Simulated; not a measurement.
**CH4F2O3W: single points with varied inputs**

How do the results and run time of CH4F2O3W respond when the settings are drawn wide?

Program: an electronic-structure code, Gaussian basis. Level of theory: the settings change from run to run. These are calculated values, not measurements.

### Step 1. The relaxed structure

An earlier PBE0-D4 in a triple-zeta def2 set relaxation fixed the geometry. W takes a core potential in def2 sets; no spin-orbit term is included.

SMILES `C[O][W](=[O])([OH])([F])[F]`, 11 atoms, charge 0, spin multiplicity 1.

Atoms are counted from 1 here; the program's logs count them from 0.

Bond lengths: C1–O2 1.420 Å, C1–H8 1.090 Å, C1–H9 1.091 Å, C1–H10 1.091 Å, O2–W3 1.840 Å, W3–O4 1.697 Å, W3–O5 1.875 Å, W3–F6 1.848 Å, W3–F7 1.971 Å, O5–H11 0.967 Å. Angles: O2–C1–H8 110.8°, O2–C1–H9 108.2°, O2–C1–H10 107.6°, H8–C1–H9 110.3°, H8–C1–H10 110.5°, H9–C1–H10 109.4°, C1–O2–W3 133.7°, O2–W3–O4 97.4°, O2–W3–O5 117.7°, O2–W3–F6 117.0°, O2–W3–F7 87.2°, O4–W3–O5 92.8°, O4–W3–F6 97.1°, O4–W3–F7 173.7°, O5–W3–F6 122.3°, O5–W3–F7 81.3°, F6–W3–F7 84.4°, W3–O5–H11 110.7°.

Geometry (Å):

```
C     0.2867   -1.8352    0.1221
O    -0.6811   -0.7966    0.1493
W    -0.5747    1.0395    0.1942
O    -2.2292    1.3606   -0.0070
O    -0.1162    1.9250   -1.3937
F    -0.3887    1.8299    1.8548
F     1.3830    0.8284    0.2897
H     1.2895   -1.4343    0.2723
H     0.2198   -2.3375   -0.8443
H     0.0357   -2.5414    0.9146
H     0.8407    1.9045   -1.5315
```

### Step 2. wPBEh/def2-SVP

Options: finite nuclei, high accuracy.

The input, in.yaml:

```yaml
crystal:
  periodic: [false, false, false]
  atoms:
    - {symbol: C, position_ang: [0.286685, -1.835211, 0.122058]}
    - {symbol: O, position_ang: [-0.681126, -0.796631, 0.149346]}
    - {symbol: W, position_ang: [-0.574745, 1.039545, 0.194232]}
    - {symbol: O, position_ang: [-2.229180, 1.360562, -0.007033]}
    - {symbol: O, position_ang: [-0.116162, 1.925024, -1.393675]}
    - {symbol: F, position_ang: [-0.388750, 1.829866, 1.854821]}
    - {symbol: F, position_ang: [1.383009, 0.828443, 0.289733]}
    - {symbol: H, position_ang: [1.289511, -1.434288, 0.272288]}
    - {symbol: H, position_ang: [0.219778, -2.337454, -0.844340]}
    - {symbol: H, position_ang: [0.035727, -2.541361, 0.914635]}
    - {symbol: H, position_ang: [0.840655, 1.904505, -1.531463]}
basis:
  gaussian: {orbitals: def2-SVP, nuclear_model: gaussian}
hamiltonian: {xc: {name: wPBEh}}
accuracy: high
output: {forces: true}
```

Started as:

```console
$ dft run in.yaml --threads 4 --pin off --events-out ev --progress --plain --max-ram 11315MiB
```

What it wrote:

```text
Functional definition: wPBEh
  name "wPBEh"
  cite "Heyd, Scuseria & Ernzerhof, J. Chem. Phys. 118, 8207 (2003) doi:10.1063/1.1564060"
  cite "Krukau, Vydrov, Izmaylov & Scuseria, J. Chem. Phys. 125, 224106 (2006) doi:10.1063/1.2404663"
  cite "Heyd & Scuseria, J. Chem. Phys. 120, 7274 (2004) doi:10.1063/1.1668634"
  cite "Ernzerhof & Perdew, J. Chem. Phys. 109, 3313 (1998) doi:10.1063/1.476928"
  cite "Perdew, Burke & Ernzerhof, Phys. Rev. Lett. 77, 3865 (1996) doi:10.1103/PhysRevLett.77.3865"
  parent pbe
  parameter a = 0.25
  parameter omega = 0.11/bohr
  exchange = wpbe_x - a*pbe_x_sr(omega) + a*exact_x_sr(omega)
  correlation = pbe_c
3168 factors; integrals over basis functions are off by at most 2.2e-8 eV
124 factors; integrals over basis functions are off by at most 1.2e-9 eV
mean field evaluation 1: about -14466.5830 eV, gradient 1.0e2 eV
mean field evaluation 2: about -14262.7496 eV, gradient 3.1e2 eV
mean field evaluation 4: about -14483.7632 eV, gradient 3.5e1 eV
mean field evaluation 8: about -14486.0007 eV, gradient 5.3e-1 eV
mean field evaluation 16: about -14486.3242 eV, gradient 5.1e-3 eV
mean field -14486.32422709 eV, -532.3625961623 hartree, gradient 2.3e-8 eV, S^2 0.000000; 0 other end points of the search recorded, 0 dependent functions left out
the calculation of the forces begins
reference -14486.32423274 eV, -532.3625963698 hartree; 33, 33 occupied and 103, 103 virtual orbitals, 3168 factors
Total energy: -14486.32423274 eV, -532.3625963698 hartree
Atom 0 at     0.286685    -1.835211     0.122058 Å, force    -0.315951     0.207978     0.003162 eV/Å
Atom 1 at    -0.681126    -0.796631     0.149346 Å, force     0.117760    -0.260975    -0.030700 eV/Å
Atom 2 at    -0.574745     1.039545     0.194232 Å, force     0.065191     0.017293    -0.012687 eV/Å
Atom 3 at    -2.229180     1.360562    -0.007033 Å, force    -0.214576     0.075547    -0.034600 eV/Å
Atom 4 at    -0.116162     1.925024    -1.393675 Å, force    -0.144230     0.044788    -0.119711 eV/Å
Atom 5 at    -0.388750     1.829866     1.854821 Å, force    -0.018510     0.154801     0.305670 eV/Å
Atom 6 at     1.383009     0.828443     0.289733 Å, force     0.059621    -0.011793    -0.064398 eV/Å
Atom 7 at     1.289511    -1.434288     0.272288 Å, force     0.284610     0.135640     0.044182 eV/Å
Atom 8 at     0.219778    -2.337454    -0.844340 Å, force    -0.001354    -0.159608    -0.254205 eV/Å
Atom 9 at     0.035727    -2.541361     0.914635 Å, force    -0.046126    -0.214531     0.203864 eV/Å
Atom 10 at     0.840655     1.904505    -1.531463 Å, force     0.213565     0.010859    -0.040578 eV/Å
Dipole moment:     0.413302    -0.547805    -0.209022 e Å
```

Run time: 10 s. Hardware: 4 threads of Arm Neoverse V1, shared host; peak memory 0.77 GiB.

Largest force 0.378 eV/Å, dipole 3.45 D.

### Step 3. PBE0-DH/def2-SVPD

Options: charge +1, multiplicity 2, atoms shaken by 0.08 Å.

The input, in.yaml:

```yaml
crystal:
  periodic: [false, false, false]
  atoms:
    - {symbol: C, position_ang: [0.220848, -1.848166, 0.099156]}
    - {symbol: O, position_ang: [-0.589191, -0.971069, 0.147921]}
    - {symbol: W, position_ang: [-0.693618, 1.104044, 0.223299]}
    - {symbol: O, position_ang: [-2.182193, 1.302019, -0.052365]}
    - {symbol: O, position_ang: [-0.184410, 1.988801, -1.295834]}
    - {symbol: F, position_ang: [-0.353486, 1.880604, 1.848423]}
    - {symbol: F, position_ang: [1.435020, 0.751049, 0.413185]}
    - {symbol: H, position_ang: [1.261235, -1.393720, 0.295846]}
    - {symbol: H, position_ang: [0.282832, -2.326011, -0.735953]}
    - {symbol: H, position_ang: [0.033650, -2.516326, 0.785766]}
    - {symbol: H, position_ang: [0.647392, 1.985069, -1.470159]}
basis:
  gaussian: {orbitals: def2-SVPD}
total_charge: 1
magnetization: {spin_polarized: true, initial_magnetization: 1}
hamiltonian: {xc: {name: PBE0-DH}}
output: {forces: true}
```

Launched as before.

What it wrote:

```text
Functional definition: PBE0-DH
  name "PBE0-DH"
  cite "Brémond & Adamo, J. Chem. Phys. 135, 024106 (2011) doi:10.1063/1.3604569"
  cite "Perdew, Burke & Ernzerhof, Phys. Rev. Lett. 77, 3865 (1996) doi:10.1103/PhysRevLett.77.3865"
  parameter a = 1/2
  parameter c = 1/8
  exchange = (1 - a)*pbe_x + a*exact_x
  correlation = (1 - c)*pbe_c + c*(mp2_os + mp2_ss)
1944 factors; integrals over basis functions are off by at most 8.6e-4 eV
mean field evaluation 1: about -14440.4958 eV, gradient 7.9e1 eV
mean field evaluation 2: about -14440.5846 eV, gradient 7.9e1 eV
mean field evaluation 4: about -14459.6783 eV, gradient 2.4e1 eV
mean field evaluation 8: about -14461.7293 eV, gradient 3.5e-1 eV
mean field evaluation 16: about -14461.7615 eV, gradient 1.6e-2 eV
mean field evaluation 32: about -14461.7616 eV, gradient 4.9e-5 eV
mean field evaluation 64: about -14424.7715 eV, gradient 6.0e1 eV
mean field -14461.76159647 eV, -531.4599361362 hartree, gradient 5.7e-6 eV, S^2 0.760275; 4 other end points of the search recorded, 0 dependent functions left out
6 core orbitals not correlated: weight in the atoms' cores, before any rotation towards them, 1.000 or more for the frozen orbitals, at most 0.000 for the correlated occupied ones
reference -14461.76162803 eV, -531.4599372960 hartree; 27, 26 occupied and 169, 170 virtual orbitals, 1944 factors
second order -51.26112304 eV of doubles, -0.00000000 eV of singles
the calculation of the forces begins
Total energy: -14468.16926841 eV, -531.6954137366 hartree
Atom 0 at     0.220848    -1.848166     0.099156 Å, force     4.560853    -1.743038     1.691126 eV/Å
Atom 1 at    -0.589191    -0.971069     0.147921 Å, force    -6.218709     9.595326     0.322520 eV/Å
Atom 2 at    -0.693618     1.104044     0.223299 Å, force    16.884792    -2.517720     2.911238 eV/Å
Atom 3 at    -2.182193     1.302019    -0.052365 Å, force   -13.794552     1.436668    -2.096133 eV/Å
Atom 4 at    -0.184410     1.988801    -1.295834 Å, force    -9.412745    -0.120587     2.147715 eV/Å
Atom 5 at    -0.353486     1.880604     1.848423 Å, force    -0.965482     0.130292    -0.544885 eV/Å
Atom 6 at     1.435020     0.751049     0.413185 Å, force    -2.258455    -0.512960    -0.693159 eV/Å
Atom 7 at     1.261235    -1.393720     0.295846 Å, force     0.561317     0.381905    -0.019084 eV/Å
Atom 8 at     0.282832    -2.326011    -0.735953 Å, force     1.349890    -2.729974    -6.761694 eV/Å
Atom 9 at     0.033650    -2.516326     0.785766 Å, force    -0.207463    -4.126796     4.931025 eV/Å
Atom 10 at     0.647392     1.985069    -1.470159 Å, force     9.500554     0.206883    -1.888669 eV/Å
Dipole moment:    -0.037419    -1.224012    -0.401290 e Å
```

Wall time 66 s (4 threads of Arm Neoverse V1, shared host); peak memory 1.2 GiB.

Largest force 17.318 eV/Å, ⟨S²⟩ 0.760.

### Step 4. B3LYP/def2-SVPD

This run has atoms shaken by 0.15 Å.

The input, in.yaml:

```yaml
crystal:
  periodic: [false, false, false]
  atoms:
    - {symbol: C, position_ang: [0.172151, -2.048893, 0.056688]}
    - {symbol: O, position_ang: [-0.629352, -0.733621, 0.342617]}
    - {symbol: W, position_ang: [-0.606761, 1.142936, 0.031064]}
    - {symbol: O, position_ang: [-1.862319, 1.248388, 0.272581]}
    - {symbol: O, position_ang: [-0.355292, 1.814651, -1.417684]}
    - {symbol: F, position_ang: [-0.456847, 1.770839, 2.049826]}
    - {symbol: F, position_ang: [1.509171, 0.918225, 0.427605]}
    - {symbol: H, position_ang: [1.343487, -1.402395, 0.291213]}
    - {symbol: H, position_ang: [0.025894, -2.166709, -1.055818]}
    - {symbol: H, position_ang: [0.165876, -2.475385, 0.766706]}
    - {symbol: H, position_ang: [0.753263, 1.732230, -1.421729]}
basis:
  gaussian: {orbitals: def2-SVPD}
hamiltonian: {xc: {name: B3LYP}}
output: {forces: true}
```

Same command.

What it wrote:

```text
Functional definition: B3LYP
  name "B3LYP"
  cite "Stephens, Devlin, Chabalowski & Frisch, J. Phys. Chem. 98, 11623 (1994) doi:10.1021/j100096a001"
  cite "Becke, Phys. Rev. A 38, 3098 (1988) doi:10.1103/PhysRevA.38.3098"
  cite "Lee, Yang & Parr, Phys. Rev. B 37, 785 (1988) doi:10.1103/PhysRevB.37.785"
  cite "Vosko, Wilk & Nusair, Can. J. Phys. 58, 1200 (1980) doi:10.1139/p80-159"
  parameter a0 = 0.2
  parameter ax = 0.72
  parameter ac = 0.81
  exchange = (1 - a0 - ax)*slater_x + ax*b88_x + a0*exact_x
  correlation = (1 - ac)*vwn_rpa_c + ac*lyp_c
1706 factors; their error is unknown
mean field evaluation 1: about -14461.9177 eV, gradient 1.1e2 eV
mean field evaluation 2: about -14373.7179 eV, gradient 2.5e2 eV
mean field evaluation 4: about -14480.8732 eV, gradient 2.3e1 eV
mean field evaluation 8: about -14481.7305 eV, gradient 1.5e-1 eV
mean field evaluation 16: about -14481.7852 eV, gradient 6.6e-4 eV
mean field -14481.78517282 eV, -532.1957889946 hartree, gradient 5.9e-5 eV, S^2 0.000000; 0 other end points of the search recorded, 0 dependent functions left out
the calculation of the forces begins
reference -14481.78549522 eV, -532.1958008426 hartree; 33, 33 occupied and 169, 169 virtual orbitals, 1706 factors
Total energy: -14481.78549522 eV, -532.1958008426 hartree
Atom 0 at     0.172151    -2.048893     0.056688 Å, force     4.159895    18.100648   -17.207985 eV/Å
Atom 1 at    -0.629352    -0.733621     0.342617 Å, force    -0.376471    -2.238092    -1.162049 eV/Å
Atom 2 at    -0.606761     1.142936     0.031064 Å, force    70.928386   -15.300262     7.314621 eV/Å
Atom 3 at    -1.862319     1.248388     0.272581 Å, force   -73.471664     7.124602    12.680980 eV/Å
Atom 4 at    -0.355292     1.814651    -1.417684 Å, force     6.167196     6.758918   -15.011992 eV/Å
Atom 5 at    -0.456847     1.770839     2.049826 Å, force    -0.052151     0.081016    -2.342488 eV/Å
Atom 6 at     1.509171     0.918225     0.427605 Å, force    -0.398791     0.570388    -0.975984 eV/Å
Atom 7 at     1.343487    -1.402395     0.291213 Å, force    -2.728322    -2.410751    -1.339676 eV/Å
Atom 8 at     0.025894    -2.166709    -1.055818 Å, force     0.155274    -1.144780     1.685321 eV/Å
Atom 9 at     0.165876    -2.475385     0.766706 Å, force    -1.512699   -12.075407    17.001673 eV/Å
Atom 10 at     0.753263     1.732230    -1.421729 Å, force    -2.870653     0.533719    -0.642421 eV/Å
Dipole moment:    -0.422586    -0.280897    -1.169326 e Å
```

It took 6.5 s on 4 threads of Arm Neoverse V1, shared host; peak memory 0.65 GiB.

Largest force 74.898 eV/Å, dipole 6.12 D.

### Step 5. MP2/def2-SVP

The input, in.yaml:

```yaml
crystal:
  periodic: [false, false, false]
  atoms:
    - {symbol: C, position_ang: [0.286685, -1.835211, 0.122058]}
    - {symbol: O, position_ang: [-0.681126, -0.796631, 0.149346]}
    - {symbol: W, position_ang: [-0.574745, 1.039545, 0.194232]}
    - {symbol: O, position_ang: [-2.229180, 1.360562, -0.007033]}
    - {symbol: O, position_ang: [-0.116162, 1.925024, -1.393675]}
    - {symbol: F, position_ang: [-0.388750, 1.829866, 1.854821]}
    - {symbol: F, position_ang: [1.383009, 0.828443, 0.289733]}
    - {symbol: H, position_ang: [1.289511, -1.434288, 0.272288]}
    - {symbol: H, position_ang: [0.219778, -2.337454, -0.844340]}
    - {symbol: H, position_ang: [0.035727, -2.541361, 0.914635]}
    - {symbol: H, position_ang: [0.840655, 1.904505, -1.531463]}
basis:
  gaussian: {orbitals: def2-SVP}
hamiltonian: {xc: {name: HF}}
correlation: {method: mp2}
output: {forces: true}
```

Same command.

What it wrote:

```text
Functional definition: HF
  name "HF"
  cite "Fock, Z. Phys. 61, 126 (1930) doi:10.1007/BF01340294"
  parent pbe
  exchange = exact_x
  correlation = 0
1303 factors; integrals over basis functions are off by at most 1.5e-3 eV
mean field evaluation 1: about -14404.0592 eV, gradient 8.2e1 eV
mean field evaluation 2: about -14404.2978 eV, gradient 8.2e1 eV
mean field evaluation 4: about -14416.5362 eV, gradient 1.6e1 eV
mean field evaluation 8: about -14417.0137 eV, gradient 1.0e0 eV
mean field evaluation 16: about -14417.0170 eV, gradient 2.2e-6 eV
mean field -14417.01697331 eV, -529.8156015641 hartree, gradient 2.2e-6 eV, S^2 0.000000; 0 other end points of the search recorded, 0 dependent functions left out
6 core orbitals not correlated: weight in the atoms' cores, before any rotation towards them, 1.000 or more for the frozen orbitals, at most 0.000 for the correlated occupied ones
reference -14417.01697331 eV, -529.8156015641 hartree; 27, 27 occupied and 103, 103 virtual orbitals, 1303 factors
second order -40.15535576 eV of doubles, -0.00000000 eV of singles
the calculation of the forces begins
Total energy: -14457.17232907 eV, -531.2912836700 hartree
Atom 0 at     0.286685    -1.835211     0.122058 Å, force     0.026353    -0.066325     0.015599 eV/Å
Atom 1 at    -0.681126    -0.796631     0.149346 Å, force    -0.376136    -0.472048    -0.068089 eV/Å
Atom 2 at    -0.574745     1.039545     0.194232 Å, force     2.149016    -0.379528     0.233730 eV/Å
Atom 3 at    -2.229180     1.360562    -0.007033 Å, force    -2.285088     0.450946    -0.342576 eV/Å
Atom 4 at    -0.116162     1.925024    -1.393675 Å, force    -0.454389     0.346102    -0.585593 eV/Å
Atom 5 at    -0.388750     1.829866     1.854821 Å, force    -0.104099     0.410230     0.786460 eV/Å
Atom 6 at     1.383009     0.828443     0.289733 Å, force     0.495098    -0.066956    -0.055620 eV/Å
Atom 7 at     1.289511    -1.434288     0.272288 Å, force     0.206377     0.103501     0.030930 eV/Å
Atom 8 at     0.219778    -2.337454    -0.844340 Å, force    -0.005511    -0.115035    -0.210979 eV/Å
Atom 9 at     0.035727    -2.541361     0.914635 Å, force    -0.041393    -0.163505     0.166129 eV/Å
Atom 10 at     0.840655     1.904505    -1.531463 Å, force     0.389772    -0.047382     0.030008 eV/Å
Dipole moment:     0.212157    -0.521677    -0.245203 e Å
```

It took 4.2 s on 4 threads of Arm Neoverse V1, shared host; peak memory 0.48 GiB.

Largest force 2.354 eV/Å, dipole 2.95 D.

### Step 6. B3LYP5/def2-TZVPP

This run has density fitting with def2-universal-jkfit.

Edit in.yaml of step 5 so:

```diff
@@ -15,5 +15,4 @@
 basis:
-  gaussian: {orbitals: def2-SVP}
-hamiltonian: {xc: {name: HF}}
-correlation: {method: mp2}
+  gaussian: {orbitals: def2-TZVPP, fitting: {mean_field: def2-universal-jkfit}}
+hamiltonian: {xc: {name: B3LYP5}}
 output: {forces: true}
```

Launched as before.

What it wrote:

```text
Functional definition: B3LYP5
  name "B3LYP5"
  cite "Stephens, Devlin, Chabalowski & Frisch, J. Phys. Chem. 98, 11623 (1994) doi:10.1021/j100096a001"
  cite "Becke, Phys. Rev. A 38, 3098 (1988) doi:10.1103/PhysRevA.38.3098"
  cite "Lee, Yang & Parr, Phys. Rev. B 37, 785 (1988) doi:10.1103/PhysRevB.37.785"
  cite "Vosko, Wilk & Nusair, Can. J. Phys. 58, 1200 (1980) doi:10.1139/p80-159"
  parameter a0 = 0.2
  parameter ax = 0.72
  parameter ac = 0.81
  exchange = (1 - a0 - ax)*slater_x + ax*b88_x + a0*exact_x
  correlation = (1 - ac)*vwn5_c + ac*lyp_c
759 factors; integrals over basis functions are off by at most 1.6e0 eV
mean field evaluation 1: about -14484.5248 eV, gradient 1.2e2 eV
mean field evaluation 2: about -14249.7252 eV, gradient 3.6e2 eV
mean field evaluation 4: about -14503.7525 eV, gradient 5.6e1 eV
mean field evaluation 8: about -14508.8376 eV, gradient 6.6e-1 eV
mean field evaluation 16: about -14508.8383 eV, gradient 9.8e-5 eV
mean field -14508.83825558 eV, -533.1899714487 hartree, gradient 2.9e-5 eV, S^2 0.000000; 0 other end points of the search recorded, 0 dependent functions left out
the calculation of the forces begins
reference -14508.83853309 eV, -533.1899816472 hartree; 33, 33 occupied and 265, 265 virtual orbitals, 759 factors
Total energy: -14508.83853309 eV, -533.1899816472 hartree
Atom 0 at     0.286685    -1.835211     0.122058 Å, force     0.242761    -0.355386    -0.005226 eV/Å
Atom 1 at    -0.681126    -0.796631     0.149346 Å, force    -0.197420    -0.154389     0.002420 eV/Å
Atom 2 at    -0.574745     1.039545     0.194232 Å, force     0.059508     0.008778     0.081192 eV/Å
Atom 3 at    -2.229180     1.360562    -0.007033 Å, force    -0.624873     0.138497    -0.069606 eV/Å
Atom 4 at    -0.116162     1.925024    -1.393675 Å, force     0.112968     0.189395    -0.335405 eV/Å
Atom 5 at    -0.388750     1.829866     1.854821 Å, force     0.035847     0.175568     0.363818 eV/Å
Atom 6 at     1.383009     0.828443     0.289733 Å, force     0.366832    -0.019516     0.028628 eV/Å
Atom 7 at     1.289511    -1.434288     0.272288 Å, force    -0.060184    -0.045061    -0.009912 eV/Å
Atom 8 at     0.219778    -2.337454    -0.844340 Å, force     0.014698     0.006937     0.048116 eV/Å
Atom 9 at     0.035727    -2.541361     0.914635 Å, force     0.024490     0.016899    -0.041445 eV/Å
Atom 10 at     0.840655     1.904505    -1.531463 Å, force     0.025374     0.038277    -0.062581 eV/Å
Dipole moment:     0.385256    -0.537177    -0.190292 e Å
```

Run time: 6 s. Hardware: 4 threads of Arm Neoverse V1, shared host; peak memory 0.59 GiB.

Largest force 0.644 eV/Å, dipole 3.30 D.

### Step 7. SVWN5/def2-mTZVP

Set apart from the defaults: atoms shaken by 0.03 Å.

The input, in.yaml:

```yaml
crystal:
  periodic: [false, false, false]
  atoms:
    - {symbol: C, position_ang: [0.274485, -1.858426, 0.121754]}
    - {symbol: O, position_ang: [-0.698481, -0.827778, 0.180510]}
    - {symbol: W, position_ang: [-0.557907, 1.038612, 0.220231]}
    - {symbol: O, position_ang: [-2.285221, 1.362420, -0.024912]}
    - {symbol: O, position_ang: [-0.108848, 1.931625, -1.386233]}
    - {symbol: F, position_ang: [-0.402332, 1.792366, 1.871791]}
    - {symbol: F, position_ang: [1.422626, 0.841025, 0.334283]}
    - {symbol: H, position_ang: [1.315183, -1.466854, 0.268596]}
    - {symbol: H, position_ang: [0.272935, -2.325537, -0.868242]}
    - {symbol: H, position_ang: [0.041962, -2.536273, 0.884019]}
    - {symbol: H, position_ang: [0.904093, 1.894641, -1.519352]}
basis:
  gaussian: {orbitals: def2-mTZVP}
hamiltonian: {xc: {name: SVWN5}}
output: {forces: true}
```

Same command.

What it wrote:

```text
Functional definition: SVWN5
  name "SVWN5"
  cite "Dirac, Proc. Camb. Phil. Soc. 26, 376 (1930) doi:10.1017/S0305004100016108"
  cite "Slater, Phys. Rev. 81, 385 (1951) doi:10.1103/PhysRev.81.385"
  cite "Vosko, Wilk & Nusair, Can. J. Phys. 58, 1200 (1980) doi:10.1139/p80-159"
  exchange = slater_x
  correlation = vwn5_c
1444 factors; their error is unknown
mean field evaluation 1: about -14394.2074 eV, gradient 1.3e2 eV
mean field evaluation 2: about -14041.5794 eV, gradient 3.9e2 eV
mean field evaluation 4: about -14401.5501 eV, gradient 1.1e2 eV
mean field evaluation 8: about -14422.9842 eV, gradient 5.2e0 eV
mean field evaluation 16: about -14422.9878 eV, gradient 4.8e-2 eV
mean field -14422.98783494 eV, -530.0350266817 hartree, gradient 6.6e-5 eV, S^2 0.000000; 0 other end points of the search recorded, 0 dependent functions left out
the calculation of the forces begins
reference -14422.98787791 eV, -530.0350282609 hartree; 33, 33 occupied and 144, 144 virtual orbitals, 1444 factors
Total energy: -14422.98787791 eV, -530.0350282609 hartree
Atom 0 at     0.274485    -1.858426     0.121754 Å, force     1.135889     1.772818    -1.095467 eV/Å
Atom 1 at    -0.698481    -0.827778     0.180510 Å, force     0.346868     0.576315    -0.126077 eV/Å
Atom 2 at    -0.557907     1.038612     0.220231 Å, force    -2.613470    -0.564365    -1.574783 eV/Å
Atom 3 at    -2.285221     1.362420    -0.024912 Å, force     2.578762    -0.432803     0.403272 eV/Å
Atom 4 at    -0.108848     1.931625    -1.386233 Å, force     1.522131    -0.244551     0.147330 eV/Å
Atom 5 at    -0.402332     1.792366     1.871791 Å, force     0.111484     0.477853     0.922241 eV/Å
Atom 6 at     1.422626     0.841025     0.334283 Å, force    -0.364186    -0.087366    -0.166190 eV/Å
Atom 7 at     1.315183    -1.466854     0.268596 Å, force    -0.527685     0.066870     0.108184 eV/Å
Atom 8 at     0.272935    -2.325537    -0.868242 Å, force    -0.330111    -0.182269    -0.165850 eV/Å
Atom 9 at     0.041962    -2.536273     0.884019 Å, force    -0.424277    -1.445815     1.308535 eV/Å
Atom 10 at     0.904093     1.894641    -1.519352 Å, force    -1.435406     0.063312     0.238806 eV/Å
Dipole moment:     0.451977    -0.532416    -0.186901 e Å
```

Run time: 2 s. Hardware: 4 threads of Arm Neoverse V1, shared host; peak memory 0.25 GiB.

Largest force 3.103 eV/Å, dipole 3.47 D.

[end of part 1 of 2]
